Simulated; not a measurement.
# Sc3CoC4: a trial structure relaxed, part 2 of 2

Aim: relax Sc3CoC4 from this start, structure reported for this formula (Immm, No. 71), and see where it ends.

DFT PBE, scalar-relativistic, plane waves, PAW.

## 3. Relaxing cell and atoms

Input file input.yaml:

```yaml
crystal:
  lattice:
    - [-1.69675, 2.18435, 5.99255]
    - [1.69675, -2.18435, 5.99255]
    - [1.69675, 2.18435, -5.99255]
  atoms:
    - { symbol: Sc, position: [0.5, 0.0, 0.5] }
    - { symbol: Sc, position: [0.81196, 0.81196, 0.0] }
    - { symbol: Sc, position: [0.18804, 0.18804, 0.0] }
    - { symbol: Co, position: [0.0, 0.5, 0.5] }
    - { symbol: C, position: [0.4584, 0.6248, 0.8336] }
    - { symbol: C, position: [0.7912, 0.6248, 0.1664] }
    - { symbol: C, position: [0.5416, 0.3752, 0.1664] }
    - { symbol: C, position: [0.2088, 0.3752, 0.8336] }
basis:
  ecutwfc: 420
kpoints:
  mp_grid: { grid: [14, 14, 14] }
hamiltonian:
  xc: pbe
scf:
  occupations: { method: gaussian, width: 0.1 }
output:
  forces: true
  stress: true
  eigenvalues: true
relax:
  adjacent_minimum: "off"
  f_tol: 0.01
  max_steps: 80
  cell: { stress_tol: 0.05 }
```

Command:

```console
$ dft run input.yaml --threads 1 --pin off --max-ram 2560MiB --backend cpu --events-out ev --progress --plain --runs-dir out
```

What it wrote:

```text
Warning: RAYON_NUM_THREADS=1 ignored (pool sized by the plan → 1); use --threads N
basis.fft_grid_basis auto: the FFT boxes are laid along the combinations [[1, 0, 1], [0, 1, 1], [0, 0, 1]] of the cell's own vectors, 4.369, 3.393 and 6.600 Å long. The dense box has 30×24×45 points. Along the cell's own vectors, as sized, it would have 45×45×45, 2.81 times as many. Of the 8 symmetry operations that the crystal satisfies within crystal.symmetry.tolerance (time reversal apart; of a slab, those that keep its plane) the dense box along the cell's own vectors carries 8, and the one as laid loses 6 of those. basis.fft_grid_basis: typed keeps the cell's own vectors: state it where this run's energies or levels are differenced outside the engine with another run's, or held beside a run that keeps those vectors.
Engine: dft, aarch64-unknown-linux-gnu
Pseudopotentials: kind: paw
Pseudopotential: Sc, paw, valence charge 11, recommended cutoff 420 eV (normal), Sc.paw
Pseudopotential: Co, paw, valence charge 17, recommended cutoff 420 eV (normal), Co.paw
Pseudopotential: C, paw, valence charge 4, recommended cutoff 420 eV (normal), C.paw
Functional definition: PBE
  parameter kappa = 0.804
  parameter beta = 0.06672455060314922
  exchange = pbe_x(kappa = kappa, mu = beta*pi^2/3)
  correlation = pbe_c(beta = beta)
Crystal: 8 atoms, lattice volume = 88.841 Å³
Basis set: ecut = 420 eV, 1735 PW (Γ), FFT grids on a1+a3, a2+a3, a3, exchange–correlation on 60×48×90 points (8 copies of the dense FFT grid, shifted against one another)
Bands: 41, of which v1, the nominal top of the filled ones, is band 33 counted from 1 (32 counted from 0)
Symmetry: 8 space group operations
Space group: Immm (ITA 71), of the structure as read, at distance tolerance 4.5e-5 Å
k-points: 428 of 2744
Non-local potential: Sc, projectors of the file, l = 0: 3, l = 1: 2, l = 2: 3, l = 3: 1
Non-local potential: Co, projectors of the file, l = 0: 3, l = 1: 2, l = 2: 3, l = 3: 1
Non-local potential: C, projectors of the file, l = 0: 2, l = 1: 2, l = 2: 1
PAW form: soft (Blöchl's): semilocal exchange-correlation on the pseudo side does not see the compensation charge
PAW one-centre angular grid: Sc, 590 points (default); XC on 64 Gauss nodes
PAW one-centre angular grid: Co, 590 points (default); XC on 64 Gauss nodes
PAW one-centre angular grid: C, 110 points (default); XC on 64 Gauss nodes
Initial density: superposition of atomic densities (neutral atoms: chi_scale 0, normalization atom), corrected by the library's trained network
Initial wavefunctions: pseudopotential atomic-orbital guess
Functional: x = pbe(κ = 0.804, μ = 0.2195149727645171), c = pbe(β = 0.06672455060314922)
SCF iter   1: F=—  HF=-12541.030320 eV  |F-HF|=—  |Δ(HF+E_count)|=         —  Δρ=2.02e-3  dr2=2.33e-3  ethr=1.77e-3  ⟨swp⟩=4.4  Hψ=60201  notcnv=0
preconditioner: auto → Kerker (q_TF=auto, 2.596 Å⁻¹)  [metal: Δε(μ)=0.000 eV  Ē_g=14.869 eV  σ=0.100 eV  W_gap=0.00  n_scr=32 (ndim 8)  ℏωp=28.4 eV  f_vac=0.000  D(μ)=3.19/eV (n_scr^D=24)]
SCF iter   2: F=—  HF=-12541.030958 eV  |F-HF|=—  |Δ(HF+E_count)|=   6.38e-4  Δρ=1.03e-3  dr2=6.59e-4  ethr=3.53e-6  ⟨swp⟩=2.6  Hψ=32346  notcnv=0
SCF iter   3: F=—  HF=-12541.031412 eV  |F-HF|=—  |Δ(HF+E_count)|=   4.54e-4  Δρ=3.99e-4  dr2=1.33e-4  ethr=9.99e-7  ⟨swp⟩=2.0  Hψ=22287  notcnv=0
SCF iter   4: F=—  HF=-12541.031429 eV  |F-HF|=—  |Δ(HF+E_count)|=   1.74e-5  Δρ=1.27e-4  dr2=1.55e-5  ethr=2.02e-7  ⟨swp⟩=1.5  Hψ=18367  notcnv=0
SCF iter   5: F=—  HF=-12541.031402 eV  |F-HF|=—  |Δ(HF+E_count)|=   2.75e-5  Δρ=2.48e-5  dr2=8.80e-7  ethr=2.35e-8  ⟨swp⟩=2.4  Hψ=22568  notcnv=0
SCF iter   6: F=-12541.031402 eV  HF=-12541.031402 eV  |F-HF|=2.03e-8  |Δ(HF+E_count)|=   4.47e-8  Δρ=7.06e-6  dr2=7.31e-8  ethr=1.52e-10  ⟨swp⟩=7.3  Hψ=76174  notcnv=0
SCF 1 converged in 6 iterations: F = -12541.031402 eV  dr2 = 7.31e-8
relax step   1: F+E_penalty+E_count = -12541.03140179 eV  Δ(F+E_penalty+E_count) = +0.000e0 eV  max|allowed force component| = 1.745e-1 eV/Å  Δτ_max = 0.0000 Å  P = -0.128 GPa  Ω = 88.841 Å³  (6 SCF iters, dr2 threshold 1.00e-7 eV, accepted)
Crystal: 8 atoms, lattice volume = 89.306 Å³
Basis set: ecut = 420 eV, 1745 PW (Γ), FFT grids on a1+a3, a2+a3, a3, exchange–correlation on 60×48×90 points (8 copies of the dense FFT grid, shifted against one another)
Initial density: handed on by an earlier stage of this run
Initial wavefunctions: those handed on with the density
iter 1 solved again at ethr=1.25e-5 eV; its pass at ethr=3.10e-3 eV (dr2=8.23e-3 eV) is discarded
SCF iter   1: F=—  HF=-12541.043794 eV  |F-HF|=—  |Δ(HF+E_count)|=         —  Δρ=2.55e-3  dr2=8.50e-3  ethr=1.25e-5  ⟨swp⟩=1.3  Hψ=86369  notcnv=0
preconditioner: auto → Kerker (q_TF=auto, 2.594 Å⁻¹)  [metal: Δε(μ)=0.003 eV  Ē_g=14.870 eV  σ=0.100 eV  W_gap=0.02  n_scr=32 (ndim 8)  ℏωp=28.3 eV  f_vac=0.000  D(μ)=3.10/eV (n_scr^D=24)]
SCF iter   2: F=—  HF=-12541.043118 eV  |F-HF|=—  |Δ(HF+E_count)|=   6.75e-4  Δρ=1.32e-3  dr2=3.01e-3  ethr=1.25e-5  ⟨swp⟩=1.1  Hψ=17607  notcnv=0
SCF iter   3: F=—  HF=-12541.042740 eV  |F-HF|=—  |Δ(HF+E_count)|=   3.78e-4  Δρ=2.46e-4  dr2=1.60e-4  ethr=4.56e-6  ⟨swp⟩=2.2  Hψ=21159  notcnv=0
SCF iter   4: F=—  HF=-12541.042694 eV  |F-HF|=—  |Δ(HF+E_count)|=   4.62e-5  Δρ=1.09e-4  dr2=8.97e-6  ethr=2.43e-7  ⟨swp⟩=2.1  Hψ=21827  notcnv=0
SCF iter   5: F=—  HF=-12541.042693 eV  |F-HF|=—  |Δ(HF+E_count)|=   1.43e-6  Δρ=6.63e-5  dr2=3.10e-6  ethr=1.36e-8  ⟨swp⟩=2.0  Hψ=23099  notcnv=0
SCF iter   6: F=-12541.042692 eV  HF=-12541.042692 eV  |F-HF|=5.92e-8  |Δ(HF+E_count)|=   2.04e-7  Δρ=9.25e-6  dr2=1.34e-7  ethr=1.21e-9  ⟨swp⟩=3.4  Hψ=65944  notcnv=0
the search or the solves at the SCF's close seem to have found levels that the self-consistency loop had missed (the run counts 1). By its estimate they hold under 1e-12 electrons; where the run keeps them, the occupations were computed again with them
SCF 2 converged in 6 iterations: F = -12541.042692 eV  dr2 = 1.34e-7
relax step   2: F+E_penalty+E_count = -12541.04269244 eV  Δ(F+E_penalty+E_count) = -1.129e-2 eV  max|allowed force component| = 1.121e-1 eV/Å  Δτ_max = 0.0083 Å  P = -0.764 GPa  Ω = 89.306 Å³  energy of the carried Pulay correction = -7.271e-4 eV  (6 SCF iters, dr2 threshold 8.00e-7 eV, accepted)
Crystal: 8 atoms, lattice volume = 89.123 Å³
Basis set: ecut = 420 eV, 1731 PW (Γ), FFT grids on a1+a3, a2+a3, a3, exchange–correlation on 60×48×90 points (8 copies of the dense FFT grid, shifted against one another)
iter 1 solved again at ethr=2.13e-5 eV; its pass at ethr=3.10e-3 eV (dr2=1.41e-2 eV) is discarded
SCF iter   1: F=—  HF=-12541.048216 eV  |F-HF|=—  |Δ(HF+E_count)|=         —  Δρ=4.03e-3  dr2=1.36e-2  ethr=2.13e-5  ⟨swp⟩=1.2  Hψ=70831  notcnv=0
preconditioner: auto → Kerker (q_TF=auto, 2.595 Å⁻¹)  [metal: Δε(μ)=0.002 eV  Ē_g=14.880 eV  σ=0.100 eV  W_gap=0.01  n_scr=32 (ndim 8)  ℏωp=28.4 eV  f_vac=0.000  D(μ)=3.10/eV (n_scr^D=24)]
SCF iter   2: F=—  HF=-12541.047553 eV  |F-HF|=—  |Δ(HF+E_count)|=   6.63e-4  Δρ=1.51e-3  dr2=2.56e-3  ethr=2.06e-5  ⟨swp⟩=1.0  Hψ=17548  notcnv=0
SCF iter   3: F=—  HF=-12541.047347 eV  |F-HF|=—  |Δ(HF+E_count)|=   2.06e-4  Δρ=3.38e-4  dr2=2.06e-4  ethr=3.88e-6  ⟨swp⟩=1.2  Hψ=17620  notcnv=0
SCF iter   4: F=—  HF=-12541.047320 eV  |F-HF|=—  |Δ(HF+E_count)|=   2.77e-5  Δρ=1.31e-4  dr2=1.82e-5  ethr=3.12e-7  ⟨swp⟩=2.0  Hψ=19211  notcnv=0
SCF iter   5: F=—  HF=-12541.047316 eV  |F-HF|=—  |Δ(HF+E_count)|=   3.72e-6  Δρ=4.27e-5  dr2=1.57e-6  ethr=2.76e-8  ⟨swp⟩=2.0  Hψ=22116  notcnv=0
SCF iter   6: F=-12541.047316 eV  HF=-12541.047316 eV  |F-HF|=1.75e-7  |Δ(HF+E_count)|=   7.26e-8  Δρ=1.34e-5  dr2=2.76e-7  ethr=1.21e-9  ⟨swp⟩=5.6  Hψ=67379  notcnv=0
the search or the solves at the SCF's close seem to have found levels that the self-consistency loop had missed (the run counts 1). By its estimate they hold under 1e-12 electrons; where the run keeps them, the occupations were computed again with them
SCF 3 converged in 6 iterations: F = -12541.047316 eV  dr2 = 2.76e-7
relax step   3: F+E_penalty+E_count = -12541.04731564 eV  Δ(F+E_penalty+E_count) = -4.623e-3 eV  max|allowed force component| = 4.064e-2 eV/Å  Δτ_max = 0.0091 Å  P = -0.288 GPa  Ω = 89.123 Å³  energy of the carried Pulay correction = -4.409e-4 eV  (6 SCF iters, dr2 threshold 8.00e-7 eV, accepted)
[... 12 lines left out ...]
relax step   4: F+E_penalty+E_count = -12541.04792092 eV  Δ(F+E_penalty+E_count) = -6.053e-4 eV  max|allowed force component| = 2.305e-2 eV/Å  Δτ_max = 0.0019 Å  P = +0.072 GPa  Ω = 88.942 Å³  energy of the carried Pulay correction = -1.589e-4 eV  (6 SCF iters, dr2 threshold 3.69e-7 eV, accepted)
[... 11 lines left out ...]
relax step   5: F+E_penalty+E_count = -12541.04786294 eV  Δ(F+E_penalty+E_count) = +5.799e-5 eV  max|allowed force component| = 3.077e-2 eV/Å  Δτ_max = 0.0011 Å  P = -0.064 GPa  Ω = 88.971 Å³  energy of the carried Pulay correction = -2.045e-4 eV  (6 SCF iters, dr2 threshold 6.72e-8 eV, rejected (line search))
[... 12 lines left out ...]
relax step   6: F+E_penalty+E_count = -12541.04792599 eV  Δ(F+E_penalty+E_count) = -5.070e-6 eV  max|allowed force component| = 2.174e-3 eV/Å  Δτ_max = 0.0004 Å  P = +0.012 GPa  Ω = 88.957 Å³  energy of the carried Pulay correction = -1.816e-4 eV  (8 SCF iters, accepted)
Initial wavefunctions: pseudopotential atomic-orbital guess (no wavefunctions were taken with the density)
iter 1 solved again at ethr=1.98e-7 eV; its pass at ethr=3.10e-3 eV (dr2=1.30e-4 eV) is discarded
SCF iter   1: F=—  HF=-12541.048272 eV  |F-HF|=—  |Δ(HF+E_count)|=         —  Δρ=1.52e-4  dr2=6.79e-7  ethr=1.98e-7  ⟨swp⟩=3.5  Hψ=101414  notcnv=0
preconditioner: auto → Kerker (q_TF=auto, 2.596 Å⁻¹)  [metal: Δε(μ)=0.000 eV  Ē_g=14.886 eV  σ=0.100 eV  W_gap=0.00  n_scr=32 (ndim 8)  ℏωp=28.4 eV  f_vac=0.000  D(μ)=3.07/eV (n_scr^D=24)]
SCF iter   2: F=—  HF=-12541.048330 eV  |F-HF|=—  |Δ(HF+E_count)|=   5.81e-5  Δρ=7.82e-5  dr2=2.45e-7  ethr=1.03e-9  ⟨swp⟩=2.1  Hψ=28282  notcnv=0
SCF iter   3: F=—  HF=-12541.048353 eV  |F-HF|=—  |Δ(HF+E_count)|=   2.26e-5  Δρ=5.24e-6  dr2=1.11e-8  ethr=3.71e-10  ⟨swp⟩=2.0  Hψ=24288  notcnv=0
SCF iter   4: F=—  HF=-12541.048353 eV  |F-HF|=—  |Δ(HF+E_count)|=   7.81e-9  Δρ=1.51e-6  dr2=8.20e-10  ethr=1.69e-11  ⟨swp⟩=2.0  Hψ=20105  notcnv=0
SCF iter   5: F=—  HF=-12541.048353 eV  |F-HF|=—  |Δ(HF+E_count)|=  8.91e-10  Δρ=5.84e-7  dr2=2.53e-10  ethr=1.24e-12  ⟨swp⟩=2.0  Hψ=31033  notcnv=0
SCF iter   6: F=-12541.048353 eV  HF=-12541.048353 eV  |F-HF|=1.82e-12  |Δ(HF+E_count)|=  1.80e-10  Δρ=6.25e-8  dr2=4.23e-12  ethr=1.00e-12  ⟨swp⟩=4.4  Hψ=56069  notcnv=0
SCF 7 converged in 6 iterations: F = -12541.048353 eV  dr2 = 4.23e-12
relax step   7: F+E_penalty+E_count = -12541.04835310 eV  Δ(F+E_penalty+E_count) = -4.271e-4 eV  max|allowed force component| = 1.638e-3 eV/Å  Δτ_max = 0.0000 Å  P = +0.020 GPa  Ω = 88.957 Å³  stress off target by 4.74e-2 GPa  SCF on the basis re-selected at this cell (its energy is not comparable with the rows above)  (6 SCF iters)
basis re-selected at this cell: Δ(F+E_penalty+E_count) = -4.271e-4 eV, ΔP = +0.009 GPa vs the last step (what re-selecting the basis moved, of the pressure what is left beyond the Pulay correction that the steps carried, after the strain that the cell walked since its last selection, with what the two solves' SCF thresholds leave and, on support functions, any second-order correction that the steps lacked; it is no measure of the basis error at this ecutwfc). This SCF's stress stands 4.74e-2 GPa from its target on what of the cell is left free (relax.cell.stress_tol is 5.00e-2 GPa) and its largest allowed force component is 1.64e-3 eV/Å (relax.f_tol is 1.00e-2 eV/Å): within both
SCF converged after 6 iterations
Free energy (F): -12541.048353 eV
Harris-Foulkes:  -12541.048353 eV  (|F-HF|=1.82e-12)
Internal energy: -12541.033010 eV  (E = F + TS)
E sigma→0 (E₀):  -12541.040681 eV
Entropy (-TS):   -0.015343 eV (-1.918 meV/atom)
Fermi energy:    13.413644 eV
--- Per-component energies (eV) ---
  E_band       = -603.440134
  E_kinetic    = 1602.701045
  E_local      = -6297.737172  (includes V_loc(G=0)·N_el)
  E_nonlocal   = 801.962244
  E_hartree    = 2493.069898
  E_xc         = -671.043268
  E_vxc        = -840.233003  (∫ρ·V_xc dr)
  E_paw        = -4773.899097  (= ΣΔE_a)
  E_vpaw       = -856.273143  (= ΣTr[D̂ρ^β])
  E_aug_tail   = 0.000150  (compensation charges beyond the density's cutoff)
  E_ewald      = -5696.086810
  E_smearing   = -0.015343  (= −TS)
  E_closure    = -0.000000  (closes the sum)
  Σ components = -12541.048353   (vs F -12541.048353, Δ=0.00e0)
--- Forces (eV/Å), atoms counted from 1 ---
  atom   1  Sc    -0.00000000     0.00000000     0.00000000
  atom   2  Sc     0.00000000     0.00000000    -0.00086153
  atom   3  Sc    -0.00000000     0.00000000     0.00086153
  atom   4  Co    -0.00000000     0.00000000    -0.00000000
  atom   5  C      0.00000000    -0.00163845    -0.00108762
  atom   6  C      0.00000000     0.00163845    -0.00108762
  atom   7  C     -0.00000000     0.00163845     0.00108762
  atom   8  C     -0.00000000    -0.00163845     0.00108762
  max |Σ_I F_I| component: 2.15e-28 eV/Å
--- Stress (GPa, compression-positive) ---
        0.047367       0.000000       0.000000
        0.000000      -0.004090       0.000000
        0.000000       0.000000       0.017127
  P = ⅓ Tr σ = 0.0201 GPa (0.201 kbar)
--- Band table (eV; the first three rows and the last of 428) ---
  k-point 0: bands = ["-81.5546", "-44.9461", "-44.8925", "-44.6596", "-35.3996", "-35.3231", "-35.2571", "-14.2277", "-14.2238", "-14.0784", "-14.0623", "-14.0108", "-13.9913", "-13.9120", "-13.8854", "-13.7700", "-1.4354", "-0.2513", "6.2087", "6.5095", "6.8727", "6.9901", "8.2086", "9.3339", "10.1434", "10.2111", "10.6041", "10.9487", "11.6762", "12.2147", "12.3486", "13.6065", "13.9799", "14.0867", "14.1006", "14.3990", "14.7016", "15.0869", "16.2431", "16.8207", "16.9018"]
  k-point 1: bands = ["-81.5546", "-44.9461", "-44.8925", "-44.6598", "-35.3970", "-35.3243", "-35.2565", "-14.2643", "-14.1772", "-14.0876", "-14.0825", "-14.0028", "-13.9883", "-13.9221", "-13.8866", "-13.7743", "-1.3765", "-0.2523", "6.0904", "6.1310", "6.9542", "7.4529", "8.3056", "9.2695", "9.9477", "10.1370", "10.7086", "11.0243", "11.7109", "12.2263", "12.2439", "13.4816", "13.7552", "13.8009", "14.1461", "14.7809", "14.9767", "15.1762", "16.3722", "16.7766", "17.0523"]
  k-point 2: bands = ["-81.5546", "-44.9461", "-44.8925", "-44.6603", "-35.3897", "-35.3274", "-35.2548", "-14.2851", "-14.1480", "-14.1286", "-14.0721", "-14.0320", "-13.9605", "-13.9511", "-13.8916", "-13.7825", "-1.2131", "-0.2602", "5.5765", "5.9623", "7.1866", "8.0887", "8.5245", "9.1313", "9.4594", "10.0989", "10.8779", "11.1656", "11.7139", "12.1003", "12.1561", "13.0200", "13.5349", "13.7451", "14.4434", "15.0092", "15.1602", "15.4707", "16.6762", "16.6909", "17.3299"]
  k-point 427: bands = ["-81.5546", "-44.9461", "-44.8926", "-44.6596", "-35.3937", "-35.3328", "-35.2534", "-14.2574", "-14.1826", "-14.0913", "-14.0048", "-13.9889", "-13.9592", "-13.9376", "-13.9310", "-13.8133", "-1.1483", "-0.5767", "6.0669", "6.4593", "6.6568", "7.8508", "7.8910", "9.1126", "9.9106", "10.5142", "10.6349", "11.0572", "12.2719", "12.4211", "12.4505", "12.5141", "13.1395", "13.3384", "14.5938", "15.7078", "15.7573", "15.8500", "16.0102", "16.0566", "16.3052"]
--- Relaxed structure (6 steps of the walk, 5 accepted, 1 SCFs on fresh bases) ---
  F+E_penalty+E_count = -12541.04835310 eV   max|allowed force component| = 1.638e-3 eV/Å   (the final SCF, on the basis selected at the relaxed cell)
  cell:  # Å, volume = 88.9567 Å³
    - [-1.7163552792887207, 2.1667210141499247, 5.980103417113098]
    - [1.7163552792887207, -2.1667210141499247, 5.980103417113098]
    - [1.7163552792887207, 2.1667210141499247, -5.980103417113098]
  atoms:
    - { symbol: Sc, position: [0.49999999999999994, -2.8269532911842347e-21, 0.49999999999999994] }
    - { symbol: Sc, position: [0.8119398656488052, 0.8119398656488052, 9.306562929065016e-21] }
    - { symbol: Sc, position: [0.18806013435119448, 0.18806013435119448, 9.306562929065016e-21] }
    - { symbol: Co, position: [6.479609637880812e-21, 0.49999999999999994, 0.49999999999999994] }
    - { symbol: C, position: [0.4559146035445002, 0.6232687355811076, 0.8326458679633926] }
    - { symbol: C, position: [0.7906228676177148, 0.6232687355811076, 0.16735413203660726] }
    - { symbol: C, position: [0.5440853964554995, 0.37673126441889226, 0.16735413203660718] }
    - { symbol: C, position: [0.2093771323822849, 0.3767312644188922, 0.8326458679633926] }
```

Run time: 12 min. Hardware: 1 thread of Arm Neoverse V1, shared host; peak memory 1.2 GiB.

The steps of the relaxation:

```
step  E - E(step 1) (eV/cell)  largest force component (eV/Å)  pressure (GPa)  volume (Å³)
   1                   0.0000                          0.1745           -0.13        88.84
   2                  -0.0113                          0.1121           -0.76        89.31
   3                  -0.0159                          0.0406           -0.29        89.12
   4                  -0.0165                          0.0230            0.07        88.94
   5                  -0.0165                          0.0308           -0.06        88.97
   6                  -0.0165                          0.0022            0.01        88.96
   7                  -0.0170                          0.0016            0.02        88.96
```

Step 1 is the start. Step 7 repeats the geometry before it on a plane-wave basis chosen anew for that cell, so its energy need not be comparable with the rows above. Step 5 was tried and not accepted.

Lengths and angles in the start's conventional setting:

|  | before | after | change |
| --- | --- | --- | --- |
| a (Å) | 3.393 | 3.433 | +1.2 % |
| b (Å) | 4.369 | 4.333 | -0.8 % |
| c (Å) | 11.985 | 11.960 | -0.2 % |
| volume (Å³/atom) | 11.11 | 11.12 | +0.1 % |
| shortest distance (Å) | 1.454 | 1.450 | -0.2 % |
| space group (0.01 Å) | Immm | Immm | same |

Forces and stress were held to the start's 8 operations: a distortion of lower symmetry was not tested.

## 4. Changing settings: mp_grid.grid [18, 18, 18], mixing.algorithm broyden, mixing.beta 0.2, mixing.ndim 4, preconditioner resta

Input file input.yaml:

```yaml
crystal:
  lattice:
    - [-1.7163552793, 2.1667210141, 5.9801034171]
    - [1.7163552793, -2.1667210141, 5.9801034171]
    - [1.7163552793, 2.1667210141, -5.9801034171]
  atoms:
    - { symbol: Sc, position: [0.5, 0.0, 0.5] }
    - { symbol: Sc, position: [0.8119398656, 0.8119398656, 0.0] }
    - { symbol: Sc, position: [0.1880601344, 0.1880601344, 0.0] }
    - { symbol: Co, position: [0.0, 0.5, 0.5] }
    - { symbol: C, position: [0.4559146035, 0.6232687356, 0.832645868] }
    - { symbol: C, position: [0.7906228676, 0.6232687356, 0.167354132] }
    - { symbol: C, position: [0.5440853965, 0.3767312644, 0.167354132] }
    - { symbol: C, position: [0.2093771324, 0.3767312644, 0.832645868] }
basis:
  ecutwfc: 420
kpoints:
  mp_grid: { grid: [18, 18, 18] }
hamiltonian:
  xc: pbe
scf:
  occupations: { method: gaussian, width: 0.1 }
  mixing: { algorithm: broyden, beta: 0.2, ndim: 4, preconditioner: resta }
output:
  forces: true
  eigenvalues: true
  stress: true
```

Command:

```console
$ dft run input.yaml --threads 1 --pin off --max-ram 2560MiB --backend cpu --events-out ev --progress --plain --runs-dir out
```

What it wrote, cut to the lines that bear on the results:

```text
Warning: RAYON_NUM_THREADS=1 ignored (pool sized by the plan → 1); use --threads N
[...]
[... 5 set-up lines as earlier in the session ...]
[...]
Crystal: 8 atoms, lattice volume = 88.957 Å³
Basis set: ecut = 420 eV, 1721 PW (Γ), FFT grids on a1+a3, a2+a3, a3, exchange–correlation on 60×48×90 points (8 copies of the dense FFT grid, shifted against one another)
Bands: 41, of which v1, the nominal top of the filled ones, is band 33 counted from 1 (32 counted from 0)
[... 2 set-up lines as earlier in the session ...]
k-points: 865 of 5832
[...]
Free energy (F): -12541.047102 eV
[...]
E sigma→0 (E₀):  -12541.038598 eV
Entropy (-TS):   -0.017008 eV (-2.126 meV/atom)
Fermi energy:    13.409012 eV
[...]
--- Forces (eV/Å), atoms counted from 1 ---
  atom   1  Sc     0.00000000     0.00000000    -0.00000000
  atom   2  Sc     0.00000000     0.00000000    -0.00105880
  atom   3  Sc     0.00000000     0.00000000     0.00105880
  atom   4  Co     0.00000000     0.00000000     0.00000000
  atom   5  C      0.00000000     0.00359984    -0.00241267
  atom   6  C      0.00000000    -0.00359984    -0.00241267
  atom   7  C      0.00000000    -0.00359984     0.00241267
  atom   8  C      0.00000000     0.00359984     0.00241267
[...]
--- Stress (GPa, compression-positive) ---
        0.114016       0.000000       0.000000
        0.000000      -0.077296       0.000000
        0.000000       0.000000       0.034281
  P = ⅓ Tr σ = 0.0237 GPa (0.237 kbar)
--- Band table (eV; the first three rows and the last of 865) ---
[...]
```

Run time: 3.1 min. Hardware: 1 thread of Arm Neoverse V1, shared host; peak memory 2 GiB.

```
    run     ending  energy change  pressure (GPa)  gap (eV)  force (eV/Å)  cycles     time
 step 3  converged              0             0.0      0.00          0.00       -   12 min
variant  converged  +0.2 meV/atom             0.0      0.00          0.00       9  3.1 min
```

Changing the k-point mesh and mixing hardly moves the energy: +0.2 meV/atom.

## 5. Results

What follows sums up all 2 parts. Changes of volume or cell count from the first structure of part 1.

Formation energies count from the elements, computed with the same settings in runs not shown here.

| quantity | value |
| --- | --- |
| cell (conventional) | a = 3.433 Å, b = 4.333 Å, c = 11.960 Å, α = 90.00°, β = 90.00°, γ = 90.00° |
| space group | Immm (No. 71) |
| volume | 11.12 Å³/atom |
| gap on the mesh | none (metal) |
| formation energy from the elements | -0.460 eV/atom |

In words: The space group stayed Immm, and from the first guess the volume went from 11.11 to 11.12 Å³/atom. With -0.46 eV/atom it lies under the elements, which doesn't yet make it stable against other compounds of them. A spin-polarised run here lost its starting moments, which speaks against magnetism, though one start doesn't rule it out.
